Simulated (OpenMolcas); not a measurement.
# Os²⁺: CASSCF and CASPT2 terms and fine-structure levels, part 2 of 3

Aim: the low terms and levels of Os²⁺, with their order and spacing, then second-order correlation under several settings.

OpenMolcas 26.06; ANO-RCC-VQZP, DKH2, active space 6 electrons in 6 orbitals (5d 6s), orbitals: ground spin, each parity. The steps go on from the part before.

## Step 8: CASPT2: IPEA 0.25, imaginary shift 0.1 (closed shells correlated: 5s 5p)

Input file a.inp:

```
>>> COPY JOB001 $Project.JobIph
&CASPT2
Multistate=30 1 2 3 4 5 6 7 8 9 10 11 12 13 14 15 16 17 18 19 20 21 22
23 24 25 26 27 28 29 30
Frozen=14 16
IPEA=0.25
Imaginary=0.1
MaxIter=60
WThr=0.0 0.3 0.05
PrWF=0.5
NoMix
>>> COPY JOB002 $Project.JobIph
&CASPT2
Multistate=1 1
Frozen=14 16
IPEA=0.25
Imaginary=0.1
MaxIter=60
WThr=0.0 0.3 0.05
PrWF=0.5
NoMix
>>> COPY JOB003 $Project.JobIph
&CASPT2
Multistate=107 1 2 3 4 5 6 7 8 9 10 11 12 13 14 15 16 17 18 19 20 21 22
23 24 25 26 27 28 29 30 31 32 33 34 35 36 37 38 39 40 41 42 43 44 45 46
47 48 49 50 51 52 53 54 55 56 57 58 59 60 61 62 63 64 65 66 67 68 69 70
71 72 73 74 75 76 77 78 79 80 81 82 83 84 85 86 87 88 89 90 91 92 93 94
95 96 97 98 99 100 101 102 103 104 105 106 107
NoMult
Frozen=14 16
IPEA=0.25
Imaginary=0.1
MaxIter=60
WThr=0.0 0.3 0.05
PrWF=0.5
NoMix
>>> COPY JOB004 $Project.JobIph
&CASPT2
Multistate=62 1 2 3 4 5 6 7 8 9 10 11 12 13 14 15 16 17 18 19 20 21 22
23 24 25 26 27 28 29 30 31 32 33 34 35 36 37 38 39 40 41 42 43 44 45 46
47 48 49 50 51 52 53 54 55 56 57 58 59 60 61 62
Frozen=14 16
IPEA=0.25
Imaginary=0.1
MaxIter=60
WThr=0.0 0.3 0.05
PrWF=0.5
NoMix
```

The run is started by

```console
$ OMP_NUM_THREADS=1 MOLCAS_MEM=1689 MOLCAS_PROJECT=a pymolcas a.inp > a.log
```

The log of the run:

```text
Orbital specifications:
      -----------------------

      Symmetry species                           1   2
                                                ag  au
      Frozen orbitals                           14  16
      Inactive orbitals                          1   3
      Active orbitals                            6   0
      Secondary orbitals                        45  55
      Deleted orbitals                           0   0
      Number of basis functions                 66  74
Type of calculation                        MS-CASPT2
      Fock operator                              state-specific
      IPEA shift                                 0.25
      Real shift                                 0.00
      Imaginary shift                            0.10
      The input orbitals will be transformed to quasi-canonical
Reference energy:      -17236.7542557121
      E2 (Non-variational):      -0.4050910358
      Shift correction:          -0.0002196649
      E2 (Variational):          -0.4053107007
      Total energy:          -17237.1595664128
      Residual norm:              0.0000006959
      Reference weight:           0.93294
      Contributions to the CASPT2 correlation energy
      Active & Virtual Only:         -0.1078984910
      One Inactive Excited:          -0.1914794105
      Two Inactive Excited:          -0.1057131343
Reference energy:      -17236.7542557121
      E2 (Non-variational):      -0.4050717803
      Shift correction:          -0.0002193429
      E2 (Variational):          -0.4052911231
      Total energy:          -17237.1595468352
      Residual norm:              0.0000006956
      Reference weight:           0.93295
      Contributions to the CASPT2 correlation energy
      Active & Virtual Only:         -0.1078817266
      One Inactive Excited:          -0.1914777055
      Two Inactive Excited:          -0.1057123482
::    CASPT2 Root  1     Total energy: -17237.15956641
::    CASPT2 Root  2     Total energy: -17237.15954684
::    CASPT2 Root  3     Total energy: -17237.15954185
::    CASPT2 Root  4     Total energy: -17237.15955604
::    CASPT2 Root  5     Total energy: -17237.15951643
::    CASPT2 Root  6     Total energy: -17237.07680672
::    CASPT2 Root  7     Total energy: -17237.05278826
::    CASPT2 Root  8     Total energy: -17237.05282585
::    CASPT2 Root  9     Total energy: -17237.05262111
::    CASPT2 Root 10     Total energy: -17237.05276482
::    CASPT2 Root 11     Total energy: -17237.05326067
::    CASPT2 Root 12     Total energy: -17237.05278504
::    CASPT2 Root 13     Total energy: -17237.05271862
::    CASPT2 Root 14     Total energy: -17237.05264352
::    CASPT2 Root 15     Total energy: -17237.05269710
::    CASPT2 Root 16     Total energy: -17237.03542236
::    CASPT2 Root 17     Total energy: -17237.03542542
::    CASPT2 Root 18     Total energy: -17237.03539079
::    CASPT2 Root 19     Total energy: -17237.03173473
::    CASPT2 Root 20     Total energy: -17237.03171868
::    CASPT2 Root 21     Total energy: -17237.03173802
::    CASPT2 Root 22     Total energy: -17237.03152916
::    CASPT2 Root 23     Total energy: -17237.03124905
::    CASPT2 Root 24     Total energy: -17236.98945610
::    CASPT2 Root 25     Total energy: -17236.98972520
::    CASPT2 Root 26     Total energy: -17236.98938360
::    CASPT2 Root 27     Total energy: -17236.98964469
::    CASPT2 Root 28     Total energy: -17236.98987545
::    CASPT2 Root 29     Total energy: -17236.99000457
::    CASPT2 Root 30     Total energy: -17236.98955543
Orbital specifications:
      -----------------------

      Symmetry species                           1   2
                                                ag  au
      Frozen orbitals                           14  16
      Inactive orbitals                          1   3
      Active orbitals                            6   0
      Secondary orbitals                        45  55
      Deleted orbitals                           0   0
      Number of basis functions                 66  74
Type of calculation                        SS-CASPT2
      Fock operator                              state-specific
      IPEA shift                                 0.25
      Real shift                                 0.00
      Imaginary shift                            0.10
      The input orbitals will be transformed to quasi-canonical
Reference energy:      -17236.7816050529
      E2 (Non-variational):      -0.3836410529
      Shift correction:          -0.0001795097
      E2 (Variational):          -0.3838205626
      Total energy:          -17237.1654256155
      Residual norm:              0.0000001925
      Reference weight:           0.93614
      Contributions to the CASPT2 correlation energy
      Active & Virtual Only:         -0.0794871041
      One Inactive Excited:          -0.1908742500
      Two Inactive Excited:          -0.1132796989
::    CASPT2 Root  1     Total energy: -17237.16542562
Orbital specifications:
      -----------------------

      Symmetry species                           1   2
                                                ag  au
      Frozen orbitals                           14  16
      Inactive orbitals                          1   3
      Active orbitals                            6   0
      Secondary orbitals                        45  55
      Deleted orbitals                           0   0
      Number of basis functions                 66  74
Type of calculation                        SS-CASPT2
      Fock operator                              state-specific
      IPEA shift                                 0.25
      Real shift                                 0.00
      Imaginary shift                            0.10
      The input orbitals will be transformed to quasi-canonical
Reference energy:      -17236.6725059111
      E2 (Non-variational):      -0.4177625780
      Shift correction:          -0.0002662867
      E2 (Variational):          -0.4180288647
      Total energy:          -17237.0905347758
      Residual norm:              0.0000004977
      Reference weight:           0.92838
      Contributions to the CASPT2 correlation energy
      Active & Virtual Only:         -0.1179948646
      One Inactive Excited:          -0.1974031397
      Two Inactive Excited:          -0.1023645737
Reference energy:      -17236.6725059111
      E2 (Non-variational):      -0.4177525346
      Shift correction:          -0.0002678695
      E2 (Variational):          -0.4180204041
      Total energy:          -17237.0905263152
      Residual norm:              0.0000004481
      Reference weight:           0.92834
      Contributions to the CASPT2 correlation energy
      Active & Virtual Only:         -0.1179914634
      One Inactive Excited:          -0.1973938528
      Two Inactive Excited:          -0.1023672185
::    CASPT2 Root  1     Total energy: -17237.09053478
::    CASPT2 Root  2     Total energy: -17237.09052632
::    CASPT2 Root  3     Total energy: -17237.09063090
::    CASPT2 Root  4     Total energy: -17237.09058628
::    CASPT2 Root  5     Total energy: -17237.09055435
::    CASPT2 Root  6     Total energy: -17237.09060946
::    CASPT2 Root  7     Total energy: -17237.09059406
::    CASPT2 Root  8     Total energy: -17237.09064987
::    CASPT2 Root  9     Total energy: -17237.09048755
::    CASPT2 Root 10     Total energy: -17237.09053470
::    CASPT2 Root 11     Total energy: -17237.09059210
::    CASPT2 Root 12     Total energy: -17237.09118421
::    CASPT2 Root 13     Total energy: -17237.09118509
::    CASPT2 Root 14     Total energy: -17237.09118808
::    CASPT2 Root 15     Total energy: -17237.09065018
::    CASPT2 Root 16     Total energy: -17237.09039778
::    CASPT2 Root 17     Total energy: -17237.09071073
::    CASPT2 Root 18     Total energy: -17237.09039982
::    CASPT2 Root 19     Total energy: -17237.09058448
::    CASPT2 Root 20     Total energy: -17237.09065165
::    CASPT2 Root 21     Total energy: -17237.09043670
::    CASPT2 Root 22     Total energy: -17237.08779177
::    CASPT2 Root 23     Total energy: -17237.08792798
::    CASPT2 Root 24     Total energy: -17237.08759580
::    CASPT2 Root 25     Total energy: -17237.08755134
::    CASPT2 Root 26     Total energy: -17237.08757876
::    CASPT2 Root 27     Total energy: -17237.08773673
::    CASPT2 Root 28     Total energy: -17237.08779148
::    CASPT2 Root 29     Total energy: -17237.08759766
::    CASPT2 Root 30     Total energy: -17237.08778705
Orbital specifications:
      -----------------------

      Symmetry species                           1   2
                                                ag  au
      Frozen orbitals                           14  16
      Inactive orbitals                          1   3
      Active orbitals                            6   0
      Secondary orbitals                        45  55
      Deleted orbitals                           0   0
      Number of basis functions                 66  74
Type of calculation                        MS-CASPT2
      Fock operator                              state-specific
      IPEA shift                                 0.25
      Real shift                                 0.00
      Imaginary shift                            0.10
      The input orbitals will be transformed to quasi-canonical
Reference energy:      -17236.6494066739
      E2 (Non-variational):      -0.4237529007
      Shift correction:          -0.0003220009
      E2 (Variational):          -0.4240749015
      Total energy:          -17237.0734815754
      Residual norm:              0.0000004696
      Reference weight:           0.92341
      Contributions to the CASPT2 correlation energy
      Active & Virtual Only:         -0.1287095072
      One Inactive Excited:          -0.1786151203
      Two Inactive Excited:          -0.1164282731
Reference energy:      -17236.6449331834
      E2 (Non-variational):      -0.4223539691
      Shift correction:          -0.0003262322
      E2 (Variational):          -0.4226802014
      Total energy:          -17237.0676133847
      Residual norm:              0.0000005777
      Reference weight:           0.92450
      Contributions to the CASPT2 correlation energy
      Active & Virtual Only:         -0.1258658570
      One Inactive Excited:          -0.1874067037
      Two Inactive Excited:          -0.1090814084
::    CASPT2 Root  1     Total energy: -17237.07348158
::    CASPT2 Root  2     Total energy: -17237.06761338
::    CASPT2 Root  3     Total energy: -17237.06781094
::    CASPT2 Root  4     Total energy: -17237.06775121
::    CASPT2 Root  5     Total energy: -17237.06780023
::    CASPT2 Root  6     Total energy: -17237.06768581
::    CASPT2 Root  7     Total energy: -17237.06762909
::    CASPT2 Root  8     Total energy: -17237.06777524
::    CASPT2 Root  9     Total energy: -17237.06766904
::    CASPT2 Root 10     Total energy: -17237.06769984
::    CASPT2 Root 11     Total energy: -17237.05902532
::    CASPT2 Root 12     Total energy: -17237.05908568
::    CASPT2 Root 13     Total energy: -17237.05929468
::    CASPT2 Root 14     Total energy: -17237.05918384
::    CASPT2 Root 15     Total energy: -17237.05924473
::    CASPT2 Root 16     Total energy: -17237.05925413
::    CASPT2 Root 17     Total energy: -17237.05914387
::    CASPT2 Root 18     Total energy: -17237.05920889
::    CASPT2 Root 19     Total energy: -17237.05926020
::    CASPT2 Root 20     Total energy: -17237.05908343
::    CASPT2 Root 21     Total energy: -17237.05915905
::    CASPT2 Root 22     Total energy: -17237.05908284
::    CASPT2 Root 23     Total energy: -17237.05927318
::    CASPT2 Root 24     Total energy: -17237.03690744
::    CASPT2 Root 25     Total energy: -17237.03690886
::    CASPT2 Root 26     Total energy: -17237.03690556
::    CASPT2 Root 27     Total energy: -17237.03691029
::    CASPT2 Root 28     Total energy: -17237.03694330
::    CASPT2 Root 29     Total energy: -17237.03515071
::    CASPT2 Root 30     Total energy: -17237.03557629
```

This run took 3.8 min in all on 1 thread of Arm Neoverse V2, shared host.

SS-CASPT2: lowest energy less the reference's lowest, -0.3838 hartree; reference weights 0.917 to 0.936.

Spin-free terms, from the roots grouped by L:

```
configuration   term  E (cm⁻¹)  spread (cm-1)
       5d⁵ 6s     ⁷S       0.0              0
          5d⁶     ⁵D      1291             11
          5d⁶  ³P(1)     16290              1
          5d⁶     ³H     16430             36
          5d⁶     ³F     16430             69
          5d⁶     ³G     17060             83
          5d⁶     ³D     18200             24
       5d⁵ 6s     ⁵S     19450              0
          5d⁶     ¹S     20180              0
          5d⁶  ¹G(1)     21450             43
          5d⁶     ¹I     23320             59
       5d⁵ 6s     ⁵G     24720            140
          5d⁶     ¹D     28200              8
          5d⁶     ¹F     28500            155
       5d⁵ 6s     ⁵P     28530              8
       5d⁵ 6s     ⁵D     29370            107
          5d⁶  ³P(2)     33980              0
       5d⁵ 6s  ³F(1)     34250            101
       5d⁵ 6s     ³I     38260            148
       5d⁵ 6s     ⁵F     38580            136
       5d⁵ 6s  ³G(1)     38650            242
          5d⁶  ¹G(2)     39560             72
       5d⁵ 6s     ³P     42410              0
       5d⁵ 6s  ³D(1)     42580             19
       5d⁵ 6s  ³D(2)     44020             13
       5d⁵ 6s  ³F(2)     44300             46
       5d⁵ 6s     ¹I     44770            351
       5d⁵ 6s  ³G(2)     45370            165
       5d⁵ 6s     ³H     45440            140
```

Fine-structure levels, from the RASSI matrix with the averaged CASPT2 term energies on its diagonal:

```json
{"Configuration": "5d⁶", "Term": "⁵D", "J": "4", "E (cm⁻¹)": "0.0", "g": "1.459", "Leading %": "85"}
{"Configuration": "5d⁵ 6s", "Term": "⁷S", "J": "3", "E (cm⁻¹)": "2470", "g": "1.955", "Leading %": "88"}
{"Configuration": "5d⁶", "Term": "⁵D", "J": "2", "E (cm⁻¹)": "4400", "g": "1.459", "Leading %": "67"}
{"Configuration": "5d⁶", "Term": "⁵D", "J": "3", "E (cm⁻¹)": "4670", "g": "1.495", "Leading %": "89"}
{"Configuration": "5d⁶", "Term": "⁵D", "J": "1", "E (cm⁻¹)": "6930", "g": "1.465", "Leading %": "83"}
{"Configuration": "5d⁶", "Term": "⁵D", "J": "0", "E (cm⁻¹)": "7220", "g": "", "Leading %": "78"}
{"Configuration": "5d⁶", "Term": "³G", "J": "4", "E (cm⁻¹)": "13220", "g": "1.072", "Leading %": "24"}
{"Configuration": "5d⁶", "Term": "³P(1)", "J": "2", "E (cm⁻¹)": "15950", "g": "1.443", "Leading %": "41"}
{"Configuration": "5d⁶", "Term": "³G", "J": "5", "E (cm⁻¹)": "16720", "g": "1.133", "Leading %": "59"}
{"Configuration": "5d⁶", "Term": "³H", "J": "6", "E (cm⁻¹)": "17700", "g": "1.143", "Leading %": "85"}
{"Configuration": "5d⁶", "Term": "³F", "J": "3", "E (cm⁻¹)": "17960", "g": "1.037", "Leading %": "40"}
{"Configuration": "5d⁶", "Term": "³F", "J": "2", "E (cm⁻¹)": "19470", "g": "0.872", "Leading %": "70"}
{"Configuration": "5d⁶", "Term": "¹S", "J": "0", "E (cm⁻¹)": "19910", "g": "", "Leading %": "66"}
{"Configuration": "5d⁵ 6s", "Term": "⁵S", "J": "2", "E (cm⁻¹)": "21040", "g": "1.573", "Leading %": "40"}
{"Configuration": "5d⁶", "Term": "³D", "J": "1", "E (cm⁻¹)": "21080", "g": "0.688", "Leading %": "80"}
{"Configuration": "5d⁶", "Term": "³D", "J": "3", "E (cm⁻¹)": "22320", "g": "1.231", "Leading %": "47"}
{"Configuration": "5d⁶", "Term": "³D", "J": "2", "E (cm⁻¹)": "22350", "g": "1.274", "Leading %": "43"}
{"Configuration": "5d⁶", "Term": "³H", "J": "4", "E (cm⁻¹)": "22920", "g": "1.015", "Leading %": "54"}
{"Configuration": "5d⁶", "Term": "³G", "J": "4", "E (cm⁻¹)": "24010", "g": "1.066", "Leading %": "66"}
{"Configuration": "5d⁶", "Term": "³H", "J": "5", "E (cm⁻¹)": "24930", "g": "1.103", "Leading %": "58"}
{"Configuration": "5d⁶", "Term": "³G", "J": "3", "E (cm⁻¹)": "25610", "g": "0.922", "Leading %": "49"}
{"Configuration": "5d⁵ 6s", "Term": "⁵G", "J": "2", "E (cm⁻¹)": "26160", "g": "0.613", "Leading %": "61"}
{"Configuration": "5d⁵ 6s", "Term": "⁵G", "J": "3", "E (cm⁻¹)": "26430", "g": "1.099", "Leading %": "51"}
{"Configuration": "5d⁵ 6s", "Term": "⁵G", "J": "4", "E (cm⁻¹)": "27080", "g": "1.199", "Leading %": "73"}
```

[end of part 2 of 3]
